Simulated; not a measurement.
# C2H6InO radical: single points with varied inputs, part 2 of 2

Gaussian basis; the settings change from run to run. The steps go on from the part before.

## Step 7: wB97X/def2-SVP

Set apart from the defaults: coordinates scaled by 1.05, the search for lower states set to light.

File in.yaml:

```yaml
crystal:
  periodic: [false, false, false]
  atoms:
    - {symbol: C, position_ang: [-1.275919, 1.838421, 0.942152]}
    - {symbol: O, position_ang: [-0.490020, 0.645886, 0.622168]}
    - {symbol: In, position_ang: [0.320704, 0.015595, -1.224303]}
    - {symbol: C, position_ang: [1.373694, -2.024563, -0.917282]}
    - {symbol: H, position_ang: [-0.828535, 2.808807, 0.505214]}
    - {symbol: H, position_ang: [-1.317282, 1.969402, 2.086316]}
    - {symbol: H, position_ang: [-2.364919, 1.760912, 0.567357]}
    - {symbol: H, position_ang: [1.461938, -2.163356, 0.215567]}
    - {symbol: H, position_ang: [2.401240, -2.009642, -1.417652]}
    - {symbol: H, position_ang: [0.719100, -2.841473, -1.379548]}
basis:
  gaussian: {orbitals: def2-SVP}
magnetization: {spin_polarized: true, initial_magnetization: 1}
hamiltonian: {xc: {name: wB97X}}
scf: {lower_state_search: light}
output: {forces: true}
```

Launch:

```console
$ dft run in.yaml --threads 4 --pin off --events-out ev --progress --plain --max-ram 10444MiB
```

The log of the run (excerpt; [...] marks lines left out):

```text
Functional definition: wB97X
  name "wB97X"
  cite "Chai & Head-Gordon, J. Chem. Phys. 128, 084106 (2008) doi:10.1063/1.2834918"
  cite "Becke, J. Chem. Phys. 107, 8554 (1997) doi:10.1063/1.475007"
[...]
  # The coefficients of nought are those of the uniform gas.
[...]
      + exact_x_lr(omega)
[...]
      + integral(e_c_pw_opposite_spin*poly(b97_u_opposite, 1, cos1, cos2, cos3, cos4))
1075 factors; integrals over basis functions are off by at most 1.3e-3 eV
286 factors; integrals over basis functions are off by at most 9.4e-6 eV
[...]
mean field -9388.05232852 eV, -345.0045596225 hartree, gradient 4.4e-5 eV, S^2 0.765043; 0 other end points of the search recorded, 0 dependent functions left out
[...]
reference -9388.05229294 eV, -345.0045583153 hartree; 24, 23 occupied and 74, 75 virtual orbitals, 1075 factors
Total energy: -9388.05229294 eV, -345.0045583153 hartree
Atom 0 at    -1.275919     1.838421     0.942152 Å, force     0.424203    -0.645324    -0.169855 eV/Å
Atom 1 at    -0.490020     0.645886     0.622168 Å, force    -0.829849     1.579701    -0.428139 eV/Å
Atom 2 at     0.320704     0.015595    -1.224303 Å, force    -0.216273    -0.126825     1.116869 eV/Å
Atom 3 at     1.373694    -2.024563    -0.917282 Å, force     0.277348    -0.616702     0.146687 eV/Å
Atom 4 at    -0.828535     2.808807     0.505214 Å, force    -0.514431    -1.203389     0.517011 eV/Å
Atom 5 at    -1.317282     1.969402     2.086316 Å, force     0.090460    -0.220776    -1.421007 eV/Å
Atom 6 at    -2.364919     1.760912     0.567357 Å, force     1.339010     0.058585     0.441265 eV/Å
Atom 7 at     1.461938    -2.163356     0.215567 Å, force    -0.107082     0.172259    -1.373201 eV/Å
Atom 8 at     2.401240    -2.009642    -1.417652 Å, force    -1.242178     0.000990     0.609664 eV/Å
Atom 9 at     0.719100    -2.841473    -1.379548 Å, force     0.778792     1.001482     0.560706 eV/Å
Dipole moment:     0.099006    -0.023732    -0.371829 e Å
```

It took 3.9 s on 4 threads of Intel Xeon Platinum 8488C, shared host.

Largest force 1.835 eV/Å, dipole 1.85 D, ⟨S²⟩ 0.765.

## Step 8: B97/def2-SVPD

Set apart from the defaults: restricted open-shell orbitals, atoms shaken by 0.08 Å, relativity set to scalar, the search for lower states set to full.

File in.yaml:

```yaml
crystal:
  periodic: [false, false, false]
  atoms:
    - {symbol: C, position_ang: [-1.229982, 1.747613, 0.762122]}
    - {symbol: O, position_ang: [-0.547015, 0.600153, 0.611727]}
    - {symbol: In, position_ang: [0.233154, 0.171170, -1.178186]}
    - {symbol: C, position_ang: [1.228354, -1.966007, -0.866092]}
    - {symbol: H, position_ang: [-0.871231, 2.782345, 0.435286]}
    - {symbol: H, position_ang: [-1.346837, 1.873635, 1.962133]}
    - {symbol: H, position_ang: [-2.187000, 1.792592, 0.354799]}
    - {symbol: H, position_ang: [1.472195, -1.866459, 0.204231]}
    - {symbol: H, position_ang: [2.342724, -2.008816, -1.319861]}
    - {symbol: H, position_ang: [0.741114, -2.739167, -1.501206]}
basis:
  gaussian: {orbitals: def2-SVPD}
magnetization: {spin_polarized: false, initial_magnetization: 1}
hamiltonian: {xc: {name: B97}, pseudopotentials: {relativity: scalar}}
scf: {lower_state_search: full}
output: {forces: true}
```

The command is unchanged.

The log of the run (excerpt; [...] marks lines left out):

```text
Functional definition: B97
  name "B97"
  cite "Becke, J. Chem. Phys. 107, 8554 (1997) doi:10.1063/1.475007"
[...]
      + integral(e_c_pw_opposite_spin*poly(b97_u_opposite, cos0, cos1, cos2))
1528 factors; integrals over basis functions are off by at most 1.2e-3 eV
[...]
mean field -9389.21691654 eV, -345.0473574429 hartree, gradient 4.8e-5 eV, S^2 0.750000; 7 other end points of the search recorded, 0 dependent functions left out
[...]
reference -9389.21695546 eV, -345.0473588735 hartree; 24, 23 occupied and 119, 120 virtual orbitals, 1528 factors
Total energy: -9389.21695546 eV, -345.0473588735 hartree
Relativity: scalar
Atom 0 at    -1.229982     1.747613     0.762122 Å, force     0.362696     2.759279     4.629907 eV/Å
Atom 1 at    -0.547015     0.600153     0.611727 Å, force     0.750940    -0.688883    -0.322023 eV/Å
Atom 2 at     0.233154     0.171170    -1.178186 Å, force     0.973773    -1.219024    -1.198209 eV/Å
Atom 3 at     1.228354    -1.966007    -0.866092 Å, force     3.313912     0.903418    -2.059346 eV/Å
Atom 4 at    -0.871231     2.782345     0.435286 Å, force     0.909226    -1.019302     0.021085 eV/Å
Atom 5 at    -1.346837     1.873635     1.962133 Å, force    -0.143785     0.157094    -2.240104 eV/Å
Atom 6 at    -2.187000     1.792592     0.354799 Å, force    -2.581372    -0.580502    -0.881116 eV/Å
Atom 7 at     1.472195    -1.866459     0.204231 Å, force    -1.028719    -0.943521     0.133735 eV/Å
Atom 8 at     2.342724    -2.008816    -1.319861 Å, force    -2.122703     0.567272     0.589473 eV/Å
Atom 9 at     0.741114    -2.739167    -1.501206 Å, force    -0.433967     0.064169     1.326598 eV/Å
Dipole moment:     0.118970    -0.012124    -0.410456 e Å
```

It took 18 s on 4 threads of Intel Xeon Platinum 8488C, shared host; peak memory 0.65 GiB.

Largest force 5.402 eV/Å, dipole 2.05 D.

## Step 9: SPW92/def2-SVP

This run has atoms shaken by 0.03 Å, finite nuclei, the search for lower states set to off.

File in.yaml:

```yaml
crystal:
  periodic: [false, false, false]
  atoms:
    - {symbol: C, position_ang: [-1.200944, 1.765640, 0.885731]}
    - {symbol: O, position_ang: [-0.456310, 0.642874, 0.591001]}
    - {symbol: In, position_ang: [0.309521, 0.029850, -1.178966]}
    - {symbol: C, position_ang: [1.292883, -1.953319, -0.848331]}
    - {symbol: H, position_ang: [-0.767867, 2.664399, 0.502231]}
    - {symbol: H, position_ang: [-1.230368, 1.898970, 2.003903]}
    - {symbol: H, position_ang: [-2.270249, 1.598446, 0.536188]}
    - {symbol: H, position_ang: [1.380001, -2.077523, 0.259000]}
    - {symbol: H, position_ang: [2.321738, -1.902086, -1.422734]}
    - {symbol: H, position_ang: [0.682853, -2.667680, -1.330667]}
basis:
  gaussian: {orbitals: def2-SVP, nuclear_model: gaussian}
magnetization: {spin_polarized: true, initial_magnetization: 1}
hamiltonian: {xc: {name: SPW92}}
scf: {lower_state_search: off}
```

Same command.

The log of the run (excerpt; [...] marks lines left out):

```text
Functional definition: SPW92
  name "SPW92"
  cite "Dirac, Proc. Camb. Phil. Soc. 26, 376 (1930) doi:10.1017/S0305004100016108"
  cite "Slater, Phys. Rev. 81, 385 (1951) doi:10.1103/PhysRev.81.385"
  cite "Perdew & Wang, Phys. Rev. B 45, 13244 (1992) doi:10.1103/PhysRevB.45.13244"
[...]
1123 factors; their error is unknown
[...]
mean field -9344.23719995 eV, -343.3943833467 hartree, gradient 5.6e-6 eV, S^2 0.751492; 0 other end points of the search recorded, 0 dependent functions left out
reference -9344.23724044 eV, -343.3943848346 hartree; 24, 23 occupied and 74, 75 virtual orbitals, 1123 factors
Total energy: -9344.23724044 eV, -343.3943848346 hartree
Checks for a lower state left out: stability, starts, cluster_reference, orbital_swaps, neighbouring_geometries, increment
```

Wall time 0.55 s (4 threads of Intel Xeon Platinum 8488C, shared host).

⟨S²⟩ 0.751.

## Step 10: All runs side by side

```
               level  charge  multiplicity  geometry  functions  energy (eV)    time
      SVWN5/def2-SVP       1             1   relaxed         98    -9337.430  0.75 s
LC-wPBE/x2c-TZVPPall       0             2   relaxed        237  -164239.058   4.7 s
  wB97X-V/def2-TZVPD       0             2   relaxed        224    -9391.808     8 s
    rPW86-PBE/STO-3G       0             2   relaxed         48  -158895.157   1.1 s
 wB97M-V/def2-mTZVPP       0             2   relaxed        128    -9390.048     6 s
      wB97X/def2-SVP       0             2    scaled         98    -9388.052   3.9 s
       B97/def2-SVPD       0             2    shaken        143    -9389.217    18 s
      SPW92/def2-SVP       0             2    shaken         98    -9344.237  0.55 s
```

## Step 11: Summary of results

The summary covers parts 1 to 2.

| quantity | value |
| --- | --- |
| runs | 8 |
| quickest | SPW92/def2-SVP, 0.55 s |
| slowest | B97/def2-SVPD, 18 s |
| spread of total energies, same state and geometry | 154849.0 eV |
| dipole, same state and geometry | 1.67 to 1.79 D |

**Reading.** B97/def2-SVPD took 32 times as long as SPW92/def2-SVP. The jobs differ in tasks and options as well as level. The totals spread over 154849 eV; they can't be compared across methods or bases. Some of these runs are scalar-relativistic and others not, which shifts the totals of all-electron atoms past neon by eV; core potentials, where a basis has them, take the core out of the total altogether. At the PBE0-D4/def2-TZVP geometry and in the same state, runs without warnings or point charges leave forces up to 0.50 eV/Å (LC-wPBE/x2c-TZVPPall), against 5.4 eV/Å where the atoms were moved.
